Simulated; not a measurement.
# MnSe (Fm-3m): the volume at zero pressure, part 2 of 3

Where does the pressure of MnSe (Fm-3m) vanish?

DFT PBE+U (U_eff = 3.9 eV on Mn 3d), scalar-relativistic, plane waves, PAW.

**4. Volume adjusted, run 3**

The COD entry's cell or inner coordinates are ideal or old and differ from later refinements, so a difference from it is no clean test against experiment.

input.yaml

```yaml
crystal:
  lattice:
    - [0.0, 2.7504530384, 2.7504530384]
    - [2.7504530384, 0.0, 2.7504530384]
    - [2.7504530384, 2.7504530384, 0.0]
  atoms:
    - { symbol: Mn, position: [0.0, 0.0, 0.0], spin: 5.02 }
    - { symbol: Se, position: [0.5, 0.5, 0.5] }
basis:
  ecutwfc: 300
  ecutrho_ratio: 4
kpoints:
  mp_grid: { grid: [6, 6, 6] }
hamiltonian:
  xc: pbe
  hubbard:
    sites:
      - { species: Mn, l: d, u_eff: 3.9, starting_ns: start.occupation_matrices }
    ns_hold: { iters: 6 }
scf:
  occupations: { method: gaussian, width: 0.05 }
  lower_state_search: "off"
output:
  forces: true
  stress: true
  eigenvalues: true
  populations: true
  hubbard: { sites: [{ species: Mn, l: d }] }
magnetization:
  spin_polarized: true
```

start.occupation_matrices holds the open shells' occupation matrices from the neighbouring geometry.

Started as:

```bash
> dft run input.yaml --threads 1 --pin off --max-ram 2560MiB --backend cpu --events-out ev --progress --plain --runs-dir out
```

The program printed:

```text
Warning: basis.ecutwfc = 300 eV is below the records' recommended 420 eV, and the density's cutoff is lower with it unless basis.ecutrho_ratio is high enough to keep the records' density cutoff: compare with a run at a higher cutoff
Warning: basis.ecutrho_ratio = 4 (ecutrho = 1200 eV) is below the records' recommended 1680 eV
Warning: RAYON_NUM_THREADS=1 ignored (pool sized by the plan → 1); use --threads N
Mn: projections on atomic orbitals take those of the free atom [Ne] 3s2 3p6 3d5 4s2, of charge +0.00 (hamiltonian.pseudopotentials.projection_atoms); the dataset's partial waves leave at most 9.0e-7 of an orbital's norm unspanned inside its sphere
Se: projections on atomic orbitals take those of the free atom [Ar] 3d10 4s2 4p4, of charge +0.00 (hamiltonian.pseudopotentials.projection_atoms); the dataset's partial waves leave at most 2.3e-6 of an orbital's norm unspanned inside its sphere
hamiltonian.hubbard.sites[].starting_ns: atoms 0 take their starting occupation matrices from start.occupation_matrices, whose run converged (SHA-256 )
Engine: dft, x86_64-unknown-linux-gnu
Pseudopotentials: kind: paw
Pseudopotential: Mn, paw, valence charge 15, recommended cutoff 420 eV (normal), Mn.paw
Pseudopotential: Se, paw, valence charge 16, recommended cutoff 420 eV (normal), Se.paw
Functional definition: PBE
  parameter kappa = 0.804
  parameter beta = 0.06672455060314922
  exchange = pbe_x(kappa = kappa, mu = beta*pi^2/3)
  correlation = pbe_c(beta = beta)
Crystal: 2 atoms, lattice volume = 41.614 Å³
Basis set: ecut = 300 eV, 531 PW (Γ), exchange–correlation on 48×48×48 points (8 copies of the dense FFT grid, shifted against one another)
Bands: 23, of which v1, the nominal top of the filled ones, is band 16 counted from 1 (15 counted from 0)
Symmetry: 48 space group operations
Space group: Fm-3m (ITA 225), of the structure as read, at distance tolerance 3.5e-5 Å
Magnetic group: BNS 225.116 (UNI 1618), of the structure as read, at distance tolerance 3.5e-5 Å
k-points: 16 of 216
Non-local potential: Mn, projectors of the file, l = 0: 3, l = 1: 2, l = 2: 3, l = 3: 1
Non-local potential: Se, projectors of the file, l = 0: 2, l = 1: 2, l = 2: 3, l = 3: 1
PAW form: soft (Blöchl's): semilocal exchange-correlation on the pseudo side does not see the compensation charge
PAW one-centre angular grid: Mn, 590 points (default); XC on 64 Gauss nodes
PAW one-centre angular grid: Se, 590 points (default); XC on 64 Gauss nodes
Initial density: superposition of atomic densities (chi_scale 0.1, normalization cell, long waves kept (reshape's long-wave potential 0.00 eV rms))
Starting moments: Σ|m| = 5.02 μB on 1 of 2 sites
Initial wavefunctions: pseudopotential atomic-orbital guess
Functional: x = pbe(κ = 0.804, μ = 0.2195149727645171), c = pbe(β = 0.06672455060314922)
SCF iter   1: F=—  HF=-9369.118533 eV  |F-HF|=—  |Δ(HF+E_count)|=         —  Δρ=1.23e-1 (↑5.15e-2 ↓1.23e-1)  dr2=1.32e1  dr2_m=5.88e-1  M=4.284 μB ∫|m|=4.288 μB  β_m=0.30  ethr=3.10e-3  ⟨swp⟩=4.5  Hψ=2804  notcnv=0
preconditioner: auto → Kerker (q_TF=auto, 2.598 Å⁻¹)  [metal: Δε(μ)=0.046 eV  Ē_g=11.279 eV  σ=0.050 eV  W_gap=0.43  n_scr=14 (ndim 8)  ℏωp=20.8 eV  f_vac=0.000  D(μ)=2.63/eV (n_scr^D=26)]
spin=Collinear: Kerker preconditioning applied to the charge; magnetization (m = ρ↑ − ρ↓) channel mixes plain (no charge-response kernel on spin).
SCF iter   2: F=—  HF=-9367.639345 eV  |F-HF|=—  |Δ(HF+E_count)|=    1.48e0  Δρ=2.28e-2 (↑2.28e-2 ↓2.07e-2)  dr2=5.93e-1  dr2_m=5.35e-2  M=5.000 μB ∫|m|=5.006 μB  β_m=1.00  ethr=3.10e-3  ⟨swp⟩=2.7  Hψ=1722  notcnv=0  defer=54
preconditioner: auto → none  [insulator: Δε(μ)=0.240 eV  Ē_g=11.157 eV  σ=0.050 eV  W_gap=1.00  n_scr=14 (ndim 8)  ℏωp=20.8 eV  f_vac=0.000  D(μ)=0.00/eV (n_scr^D=0)  ε∞_Penn≈4.5]
SCF iter   3: F=—  HF=-9367.713895 eV  |F-HF|=—  |Δ(HF+E_count)|=   7.45e-2  Δρ=1.26e-2 (↑1.26e-2 ↓8.69e-3)  dr2=1.58e-1  dr2_m=5.34e-3  M=5.000 μB ∫|m|=5.005 μB  β_m=1.00  ethr=1.91e-3  ⟨swp⟩=2.1  Hψ=1105  notcnv=0  defer=56
SCF iter   4: F=—  HF=-9367.682892 eV  |F-HF|=—  |Δ(HF+E_count)|=   3.10e-2  Δρ=4.03e-3 (↑3.42e-3 ↓4.03e-3)  dr2=1.45e-2  dr2_m=9.82e-4  M=5.000 μB ∫|m|=5.004 μB  β_m=0.30  ethr=5.11e-4  ⟨swp⟩=2.4  Hψ=1261  notcnv=0  defer=56
Mixer restart at iter 4: flushing history
spin-set hold released at iteration 4 (site moments contracting): the magnetisation degrees of freedom join the quasi-Newton model from the next iteration; the mixer history was flushed
SCF iter   5: F=—  HF=-9367.695893 eV  |F-HF|=—  |Δ(HF+E_count)|=   1.30e-2  Δρ=1.72e-3 (↑1.28e-3 ↓1.72e-3)  dr2=8.25e-4  dr2_m=4.60e-4  M=5.000 μB ∫|m|=5.004 μB  β_m=0.55  ethr=4.67e-5  ⟨swp⟩=2.4  Hψ=1192  notcnv=0  defer=56
SCF iter   6: F=—  HF=-9367.714294 eV  |F-HF|=—  |Δ(HF+E_count)|=   1.84e-2  Δρ=3.23e-3 (↑3.23e-3 ↓1.88e-3)  dr2=8.70e-3  dr2_m=4.12e-4  M=5.000 μB ∫|m|=5.003 μB  β_m=0.47  ethr=2.66e-6  ⟨swp⟩=2.0  Hψ=1354  notcnv=0  defer=56
SCF iter   7: F=—  HF=-9367.712208 eV  |F-HF|=—  |Δ(HF+E_count)|=   2.09e-3  Δρ=2.76e-4 (↑2.76e-4 ↓1.66e-4)  dr2=9.23e-6  dr2_m=1.71e-5  M=5.000 μB ∫|m|=5.003 μB  β_m=0.47  ethr=2.66e-6  ⟨swp⟩=2.0  Hψ=1378  notcnv=0  defer=56
Mixer restart at iter 7: flushing history
SCF iter   8: F=—  HF=-9367.712280 eV  |F-HF|=—  |Δ(HF+E_count)|=         —  Δρ=1.57e-4 (↑1.57e-4 ↓1.16e-4)  dr2=6.04e-6  dr2_m=5.80e-6  M=5.000 μB ∫|m|=5.003 μB  β_m=0.47  ethr=2.98e-8  ⟨swp⟩=2.4  Hψ=1109  notcnv=0  defer=56
SCF iter   9: F=—  HF=-9367.712302 eV  |F-HF|=—  |Δ(HF+E_count)|=   2.25e-5  Δρ=7.21e-5 (↑7.21e-5 ↓7.11e-5)  dr2=3.40e-7  dr2_m=1.83e-6  M=5.000 μB ∫|m|=5.003 μB  β_m=0.69  ethr=1.95e-8  ⟨swp⟩=2.3  Hψ=1020  notcnv=0  defer=56
SCF iter  10: F=—  HF=-9367.712315 eV  |F-HF|=—  |Δ(HF+E_count)|=   1.30e-5  Δρ=5.89e-5 (↑5.89e-5 ↓5.78e-5)  dr2=4.34e-6  dr2_m=2.56e-7  M=5.000 μB ∫|m|=5.003 μB  β_m=0.57  ethr=3.23e-10  ⟨swp⟩=8.8  Hψ=3559  notcnv=0
iter 11 did not close the SCF: its close was put off for a magnetic moment that had not settled (scf_convergence_deferred on its scf_iter line)
SCF iter  11: F=-9367.712314 eV  HF=-9367.712314 eV  |F-HF|=2.34e-8  |Δ(HF+E_count)|=   8.76e-7  Δρ=1.91e-5 (↑1.91e-5 ↓1.17e-5)  dr2=2.45e-8  dr2_m=8.62e-8  M=5.000 μB ∫|m|=5.003 μB  β_m=0.75  ethr=3.23e-10  ⟨swp⟩=3.4  Hψ=3134  notcnv=0
SCF iter  12: F=-9367.712314 eV  HF=-9367.712314 eV  |F-HF|=6.31e-10  |Δ(HF+E_count)|=   5.22e-8  Δρ=1.93e-6 (↑1.93e-6 ↓1.81e-6)  dr2=2.74e-10  dr2_m=1.21e-9  M=5.000 μB ∫|m|=5.003 μB  ethr=7.89e-11  ⟨swp⟩=2.1  Hψ=2090  notcnv=0
SCF 1 converged in 12 iterations: F = -9367.712314 eV  dr2 = 2.74e-10
SCF converged after 12 iterations
Magnetization: 5.0000 μB (18.0000 up, 13.0000 down)
Absolute magnetization: 5.0001 μB (∫|ρ↑−ρ↓|, with the PAW one-centre terms)
Spin contamination: 0.0140 ħ² per cell (⟨S²⟩ above its minimum at these occupations)
Per-site moments (μB) at R_I (Å): [(4.584945071599685, 1.13456187834), (0.08042672076857524, 1.13456187834)]
Free energy (F): -9367.712314 eV
Harris-Foulkes:  -9367.712314 eV  (|F-HF|=6.31e-10)
Internal energy: -9367.712311 eV  (E = F + TS)
E sigma→0 (E₀):  -9367.712313 eV
Entropy (-TS):   -0.000003 eV (-0.001 meV/atom)
Fermi energy:    10.598062 eV
--- Per-component energies (eV) ---
  E_band       = -674.047078
  E_kinetic    = 416.635360
  E_local      = -4470.892292  (includes V_loc(G=0)·N_el)
  E_nonlocal   = -338.883581
  E_hartree    = 2032.928262
  E_xc         = -214.962134
  E_vxc        = -239.720600  (∫ρ·V_xc dr)
  E_hubbard    = 0.506472  (on-site DFT+U / exact-exchange correction)
  E_vhub       = -9.217474  (the Hubbard potential's part of the band-sum identity)
  E_paw        = -3222.010335  (= ΣΔE_a)
  E_vpaw       = -97.825113  (= ΣTr[D̂ρ^β])
  E_aug_tail   = 0.000829  (compensation charges beyond the density's cutoff)
  E_ewald      = -3571.034894
  E_smearing   = -0.000003  (= −TS)
  E_closure    = 0.000000  (closes the sum)
  Σ components = -9367.712314   (vs F -9367.712314, Δ=0.00e0)
--- Specified on-site occupations, and those of the state reported ---
  electrons in the specified blocks: 5.2582 specified, 5.2464 found
  site 0 (l=d) ↓: largest change of an orbital's occupation 0.0047; electrons 0.2774 specified, 0.2638 found; spectral distance 0.0071
  site 0 (l=d) ↑: largest change of an orbital's occupation 0.0005; electrons 4.9808 specified, 4.9826 found; spectral distance 0.0009
--- Forces (eV/Å), atoms counted from 1 ---
  atom   1  Mn    -0.00000000    -0.00000000     0.00000000
  atom   2  Se    -0.00000000     0.00000000    -0.00000000
  max |Σ_I F_I| component: 2.84e-30 eV/Å
--- Stress (GPa, compression-positive) ---
        2.430005       0.000000      -0.000000
        0.000000       2.430005       0.000000
       -0.000000      -0.000000       2.430005
  P = ⅓ Tr σ = 2.4300 GPa (24.300 kbar)
--- Band table (eV; the first three rows and the last of 32) ---
  k-point 0 ↑: bands = ["-72.1325", "-40.8556", "-40.8556", "-40.8556", "-36.8823", "-36.8823", "-36.8768", "-36.8768", "-36.8768", "-3.4671", "4.7352", "4.7352", "4.7352", "4.8285", "4.8285", "9.4049", "9.4049", "9.4049", "11.4753", "18.8053", "18.8053", "18.8053", "20.1438"]
  k-point 1 ↑: bands = ["-72.1324", "-40.8537", "-40.8537", "-40.8535", "-36.8810", "-36.8810", "-36.8757", "-36.8757", "-36.8756", "-3.2313", "4.6271", "4.6473", "4.6473", "4.8384", "4.8384", "7.7061", "9.6626", "9.6626", "13.0982", "17.2986", "18.0929", "18.0929", "19.9247"]
  k-point 2 ↑: bands = ["-72.1324", "-40.8550", "-40.8525", "-40.8525", "-36.8802", "-36.8802", "-36.8753", "-36.8742", "-36.8742", "-2.6715", "4.0532", "4.3574", "4.3574", "5.0006", "5.0006", "6.2775", "10.1877", "10.1877", "13.5025", "16.2880", "16.2880", "17.6111", "20.3422"]
  k-point 15 ↓: bands = ["-67.1537", "-36.8641", "-36.8634", "-36.8590", "-36.8576", "-36.8560", "-35.9692", "-35.9683", "-35.9668", "-1.9384", "6.0017", "7.0712", "7.2529", "12.4991", "12.5390", "13.0732", "13.3710", "13.5256", "14.6961", "17.6383", "19.1859", "19.5503", "23.4173"]
Occupation matrices written to <dir>
--- Löwdin populations: 2 sites ---
  site symbol       q [e]    m [muB]
     0     Mn     13.8395     4.8008
     1     Se     17.0233     0.1525
  spilling = 0.004427 (of n_electrons = 31.000000)
--- Occupation matrices: 1 shell (run DFT+U table (all-electron-ortho-atomic); ε = 4.15e-4) ---
  Mn0 d_3D: site group Oh (m-3m)
  Mn0 d_3D up     Tr n = 4.9826  λ = 0.994 0.994 0.998 0.998 0.998  [2× z2 0.50 (Eg 1.00) Eg(1.00) | 3× xz 0.33 (T2g 1.00) T2g(1.00)]
  Mn0 d_3D dn     Tr n = 0.2638  λ = 0.021 0.021 0.021 0.100 0.100  [3× xz 0.33 (T2g 1.00) T2g(1.00) | 2× z2 0.50 (Eg 1.00) Eg(1.00)]
  specified occupation → Mn0 d_3D up: matrix, ‖Δ‖_F = 0.0009, Tr Δ = -0.0017, displaced = 0.0009, d_λ = 0.0009; orbital distance = 0.0000
  specified occupation → Mn0 d_3D dn: matrix, ‖Δ‖_F = 0.0071, Tr Δ = +0.0136, displaced = 0.0068, d_λ = 0.0071; orbital distance = 0.0000
  Tr n, λ and their labels are of the run-group-symmetrised matrices; stabiliser: 48 of 96 elements of G0×{1,Θ} (closed), max defect 2.3e-15 at τ = 8.8e-5
```

Wall time 2 s (1 thread of Intel Xeon 6975P-C (Granite Rapids), shared host); peak memory 0.36 GiB.

This gives: volume 20.807 Å³/atom, pressure 2.43 GPa, mesh gap 0.23 eV, moments in the atoms' spheres Mn 4.58; Se 0.08 μB.

(Continued in part 3 of 3.)
